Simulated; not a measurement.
# P interstitial in BP, part 3 of 4

What does a P interstitial cost in BP, and how do its neighbours move? It is set in a cell of 32 host atoms, in the charges +2, +1, 0.

DFT PBE, scalar-relativistic, plane waves, PAW. Earlier steps stand in the parts before.

## 7. More of the same log: P interstitial, charge +1, atoms relaxed at the host's cell

Output, continued:

```text
Internal energy: -15351.244275 eV  (E = F + TS)
E sigma→0 (E₀):  -15351.251988 eV
Entropy (-TS):   -0.015426 eV (-0.467 meV/atom)
Fermi energy:    10.487684 eV
--- Per-component energies (eV) ---
  E_band       = 419.838180
  E_kinetic    = 2029.608148
  E_local      = -1099.722440  (includes V_loc(G=0)·N_el)
  E_nonlocal   = 748.912788
  E_hartree    = 287.703737
  E_xc         = -1574.786266
  E_vxc        = -1663.956181  (∫ρ·V_xc dr)
  E_paw        = -10936.158260  (= ΣΔE_a)
  E_vpaw       = -170.411695  (= ΣTr[D̂ρ^β])
  E_aug_tail   = 0.000010  (compensation charges beyond the density's cutoff)
  E_ewald      = -4806.801991
  E_smearing   = -0.015426  (= −TS)
  E_closure    = 0.000000  (closes the sum)
  E_deformation_potential = 16.780567  (in the stress; not in F)
  Σ components = -15351.259701   (vs F -15351.259701, Δ=0.00e0)
--- Forces (eV/Å), atoms counted from 1 ---
  atom   1  B     -0.00000000    -0.00000000     0.00000000
  atom   2  B     -0.00000000     0.00000000    -0.00000000
  atom   3  B     -0.00000000     0.00894726     0.00000000
  atom   4  B     -0.00000000    -0.00000000    -0.00000000
  atom   5  B     -0.00000000     0.00000000     0.00894726
  atom   6  B     -0.01492157    -0.01492157    -0.01492157
  atom   7  B     -0.00000000    -0.00000000    -0.00000000
  atom   8  B      0.00000000    -0.00894726    -0.00000000
  atom   9  B     -0.01492157     0.01492157     0.01492157
  atom  10  B     -0.00000000     0.00000000     0.00000000
  atom  11  B     -0.00000000    -0.00000000     0.00000000
  atom  12  B     -0.00894726    -0.00000000    -0.00000000
  atom  13  B     -0.00000000    -0.00000000    -0.00894726
  atom  14  B      0.01492157     0.01492157    -0.01492157
  atom  15  B      0.00894726     0.00000000    -0.00000000
  atom  16  B      0.01492157    -0.01492157     0.01492157
  atom  17  P      0.00397121     0.00473084    -0.00473084
  atom  18  P      0.00397121    -0.00473084     0.00473084
  atom  19  P     -0.01561077    -0.01561077     0.01561077
  atom  20  P     -0.00473084    -0.00473084    -0.00397121
  atom  21  P     -0.01561077     0.01561077    -0.01561077
  atom  22  P     -0.00397121     0.00473084     0.00473084
  atom  23  P     -0.00473084    -0.00397121    -0.00473084
  atom  24  P      0.00473084     0.00397121    -0.00473084
  atom  25  P      0.01561077    -0.01561077    -0.01561077
  atom  26  P      0.00473084    -0.00397121     0.00473084
  atom  27  P      0.00473084     0.00473084    -0.00397121
  atom  28  P      0.01561077     0.01561077     0.01561077
  atom  29  P      0.00473084    -0.00473084     0.00397121
  atom  30  P     -0.00473084     0.00397121     0.00473084
  atom  31  P     -0.00397121    -0.00473084    -0.00473084
  atom  32  P     -0.00473084     0.00473084     0.00397121
  atom  33  P      0.00000000    -0.00000000    -0.00000000
  max |Σ_I F_I| component: 8.67e-18 eV/Å
--- Charged-cell corrections in eV (Makov–Payne, q = +1.000 e, ε = 9.256) ---
  F (periodic)     = -15351.259701  (uncorrected; the corrections below are reported, never added to it)
  E_corr1          = +0.311190  (monopole, q²α_M/2εL)
  F Makov-Payne    = -15350.948511  (F + E_corr1; no measured alignment; for a localised charge, not one spread in a band: unchecked)
  no potential alignment in this run, which stands beside a crystal: run the host's input off dft write-host-input, and read the two finished runs by dft place-levels (neither reads a slab, a wire or a sheet, whose cell leaves a vacuum)
--- Band table (eV) ---
  k-point 0: bands = ["-6.7649", "-4.7260", "-3.6567", "-3.6567", "-3.6567", "-2.9648", "-2.9648", "-2.9648", "-2.9535", "-2.9535", "-2.7978", "-2.7978", "-2.7978", "-1.1016", "-1.1016", "-1.1016", "-0.0463", "1.0985", "1.0985", "2.1385", "2.1385", "2.1385", "2.5078", "2.9631", "3.1274", "3.1274", "3.1274", "3.2246", "3.2246", "3.2513", "3.2513", "3.2513", "4.2064", "4.2064", "4.2064", "4.2815", "4.2815", "4.2815", "4.3976", "4.3976", "4.4021", "4.4021", "4.4021", "5.2648", "5.2648", "5.2648", "5.6575", "5.6575", "5.6575", "7.3608", "7.3608", "7.3608", "7.5002", "7.5002", "7.7722", "7.7722", "7.7722", "7.7838", "7.8727", "7.8727", "7.8727", "8.1250", "9.5360", "9.5360", "9.5360", "10.4907", "10.4907", "10.4907", "10.7711", "10.7711", "11.6666", "11.6666", "11.6666", "12.1927", "13.1886", "13.1886", "13.2051", "13.2051", "13.2051", "13.2491", "13.2491", "13.2491", "13.4504", "13.4504", "13.4504", "15.0188", "15.0188", "15.0188", "15.6541", "15.6545", "15.6545", "15.7743", "15.7743", "15.7743", "16.0652", "16.0652", "16.0652", "16.1959", "16.2150"]
--- Relaxed structure (3 steps of the walk, 3 accepted, 0 SCFs on fresh bases) ---
  F+E_penalty+E_count = -15351.25970118 eV   max|allowed force component| = 1.561e-2 eV/Å
  atoms:
    - { symbol: B, position: [0.0, 0.25, 0.75] }
    - { symbol: B, position: [0.7500000000000001, 0.25, 1.0] }
    - { symbol: B, position: [0.5, 0.2469650162032712, 0.2469650162032712] }
    - { symbol: B, position: [0.25, 0.0, 0.75] }
    - { symbol: B, position: [0.2469650162032712, 0.2469650162032712, 0.5] }
    - { symbol: B, position: [1.0201746663223066, 1.0201746663223066, 1.0201746663223066] }
    - { symbol: B, position: [0.75, 0.0, 0.25] }
    - { symbol: B, position: [0.5, 0.7530349837967287, 0.7530349837967287] }
    - { symbol: B, position: [0.5000000000000001, -0.020174666322306627, 0.5000000000000001] }
    - { symbol: B, position: [0.25, 0.7500000000000001, 1.0] }
    - { symbol: B, position: [0.0, 0.75, 0.25] }
    - { symbol: B, position: [0.7530349837967287, 0.5, 0.7530349837967287] }
    - { symbol: B, position: [0.7530349837967287, 0.7530349837967287, 0.5] }
    - { symbol: B, position: [0.5000000000000001, 0.5000000000000001, 0.9798253336776935] }
    - { symbol: B, position: [0.2469650162032712, 0.5, 0.2469650162032712] }
    - { symbol: B, position: [-0.020174666322306627, 0.5000000000000001, 0.5000000000000001] }
    - { symbol: P, position: [-0.0014640053016462817, 0.5000000000000001, 0.7536588791425474] }
    - { symbol: P, position: [0.7536588791425474, 0.5000000000000001, -0.0014640053016462817] }
    - { symbol: P, position: [0.5, 0.5, 0.2212791870689933] }
    - { symbol: P, position: [0.2463411208574529, 0.2463411208574529, 0.7448771155558068] }
    - { symbol: P, position: [0.22127918706899333, 0.5000000000000001, 0.5000000000000001] }
    - { symbol: P, position: [0.0014640053016462817, 0.25512288444419345, 0.0014640053016462817] }
    - { symbol: P, position: [0.7448771155558068, 0.2463411208574529, 0.2463411208574529] }
    - { symbol: P, position: [0.5000000000000001, -0.0014640053016462817, 0.7536588791425474] }
    - { symbol: P, position: [0.5000000000000001, 0.22127918706899333, 0.5000000000000001] }
    - { symbol: P, position: [0.25512288444419345, 0.0014640053016462817, 0.0014640053016462817] }
    - { symbol: P, position: [0.0014640053016463095, 0.0014640053016463095, 0.25512288444419345] }
    - { symbol: P, position: [0.7787208129310069, 0.7787208129310069, 0.7787208129310069] }
    - { symbol: P, position: [0.7536588791425474, -0.0014640053016462817, 0.5000000000000001] }
    - { symbol: P, position: [0.5000000000000001, 0.7536588791425474, -0.0014640053016462817] }
    - { symbol: P, position: [0.2463411208574529, 0.7448771155558068, 0.2463411208574529] }
    - { symbol: P, position: [-0.0014640053016462817, 0.7536588791425474, 0.5000000000000001] }
    - { symbol: P, position: [0.5, 0.5, 0.5] }
```

Run time: 7 s. Hardware: 4 threads of Arm Neoverse N1, shared host; peak memory 0.46 GiB.

Step by step:

```
step  energy from step 1 (eV/cell)  largest force component (eV/Å)
   1                        0.0000                          0.1720
   2                       -0.0267                          0.0756
   3                       -0.0335                          0.0156
```

Step 1 is the start.

The largest move, 0.03 Å, is shared by several atoms, B6 among them.

## 8. Charge state +2


File input.yaml:

```yaml
crystal:
  lattice:
    - [-4.5481927936, 4.5481927936, -4.5481927936]
    - [4.5481927936, -4.5481927936, -4.5481927936]
    - [-4.5481927936, -4.5481927936, 4.5481927936]
  atoms:
    - { symbol: B, position: [0.0, 0.25, 0.75] }
    - { symbol: B, position: [0.75, 0.25, 1.0] }
    - { symbol: B, position: [0.5, 0.2469650162, 0.2469650162], spin: 0.091 }
    - { symbol: B, position: [0.25, 0.0, 0.75] }
    - { symbol: B, position: [0.2469650162, 0.2469650162, 0.5], spin: 0.091 }
    - { symbol: B, position: [1.0201746663, 1.0201746663, 1.0201746663] }
    - { symbol: B, position: [0.75, 0.0, 0.25] }
    - { symbol: B, position: [0.5, 0.7530349838, 0.7530349838], spin: 0.091 }
    - { symbol: B, position: [0.5, -0.0201746663, 0.5] }
    - { symbol: B, position: [0.25, 0.75, 1.0] }
    - { symbol: B, position: [0.0, 0.75, 0.25] }
    - { symbol: B, position: [0.7530349838, 0.5, 0.7530349838], spin: 0.091 }
    - { symbol: B, position: [0.7530349838, 0.7530349838, 0.5], spin: 0.091 }
    - { symbol: B, position: [0.5, 0.5, 0.9798253337] }
    - { symbol: B, position: [0.2469650162, 0.5, 0.2469650162], spin: 0.091 }
    - { symbol: B, position: [-0.0201746663, 0.5, 0.5] }
    - { symbol: P, position: [-0.0014640053, 0.5, 0.7536588791] }
    - { symbol: P, position: [0.7536588791, 0.5, -0.0014640053] }
    - { symbol: P, position: [0.5, 0.5, 0.2212791871], spin: 0.091 }
    - { symbol: P, position: [0.2463411209, 0.2463411209, 0.7448771156] }
    - { symbol: P, position: [0.2212791871, 0.5, 0.5], spin: 0.091 }
    - { symbol: P, position: [0.0014640053, 0.2551228844, 0.0014640053] }
    - { symbol: P, position: [0.7448771156, 0.2463411209, 0.2463411209] }
    - { symbol: P, position: [0.5, -0.0014640053, 0.7536588791] }
    - { symbol: P, position: [0.5, 0.2212791871, 0.5], spin: 0.091 }
    - { symbol: P, position: [0.2551228844, 0.0014640053, 0.0014640053] }
    - { symbol: P, position: [0.0014640053, 0.0014640053, 0.2551228844] }
    - { symbol: P, position: [0.7787208129, 0.7787208129, 0.7787208129], spin: 0.091 }
    - { symbol: P, position: [0.7536588791, -0.0014640053, 0.5] }
    - { symbol: P, position: [0.5, 0.7536588791, -0.0014640053] }
    - { symbol: P, position: [0.2463411209, 0.7448771156, 0.2463411209] }
    - { symbol: P, position: [-0.0014640053, 0.7536588791, 0.5] }
    - { symbol: P, position: [0.5, 0.5, 0.5], spin: 0.091 }
  host:
    lattice:
      - [0.0, 2.2740963968, 2.2740963968]
      - [2.2740963968, 0.0, 2.2740963968]
      - [2.2740963968, 2.2740963968, 0.0]
    atoms:
      - { symbol: B, position: [0.0, 0.0, 0.0] }
      - { symbol: P, position: [0.25, 0.25, 0.25] }
total_charge: 2
basis:
  ecutwfc: 420
  xc_grid: 2
kpoints:
  mp_grid: { grid: [1, 1, 1], shift: [0.0, 0.0, 0.0] }
hamiltonian:
  xc: pbe
scf:
  occupations: { method: gaussian, width: 0.01 }
output:
  forces: true
  stress: false
  eigenvalues: true
  populations: true
  charged_corrections:
    defect_position: [0.5, 0.5, 0.5]
    epsilon: [[9.2563, 0.0, 0.0], [0.0, 9.2563, 0.0], [0.0, 0.0, 9.2563]]
magnetization:
  spin_polarized: true
relax:
  adjacent_minimum: "off"
  f_tol: 0.025
  max_steps: 45
```

The run is started by

```
dft run input.yaml --threads 4 --pin off --max-ram 8192MiB --backend cpu --events-out ev --progress --plain --runs-dir out
```

Output, cut to the lines that bear on the results:

```text
Warning: RAYON_NUM_THREADS=4 ignored (pool sized by the plan → 4); use --threads N
[...]
Pseudopotentials: kind: paw
Pseudopotential: B, paw, valence charge 3, recommended cutoff 420 eV (normal), B.paw
Pseudopotential: P, paw, valence charge 5, recommended cutoff 420 eV (normal), P.paw
Functional definition: PBE
[...]
Crystal: 33 atoms, lattice volume = 376.337 Å³
[...]
relax step   3: F+E_penalty+E_count = -15361.80530127 eV  Δ(F+E_penalty+E_count) = -7.393e-3 eV  max|allowed force component| = 2.800e-2 eV/Å  Δτ_max = 0.0098 Å  (6 SCF iters, accepted)
[...]
spin=Collinear: Resta preconditioning applied to the charge; magnetization (m = ρ↑ − ρ↓) channel mixes plain (no charge-response kernel on spin).
[...]
SCF iter   3: F=—  HF=-15361.805759 eV  |F-HF|=—  |Δ(HF+E_count)|=   1.73e-4  Δρ=4.33e-5 (↑4.00e-5 ↓4.33e-5)  dr2=1.85e-5  dr2_m=1.86e-7  M=1.000 μB ∫|m|=1.047 μB  β_m=0.62  ethr=5.25e-7  ⟨swp⟩=2.0  Hψ=217  notcnv=0  defer=52
```

(Part 3 of 4 ends here.)
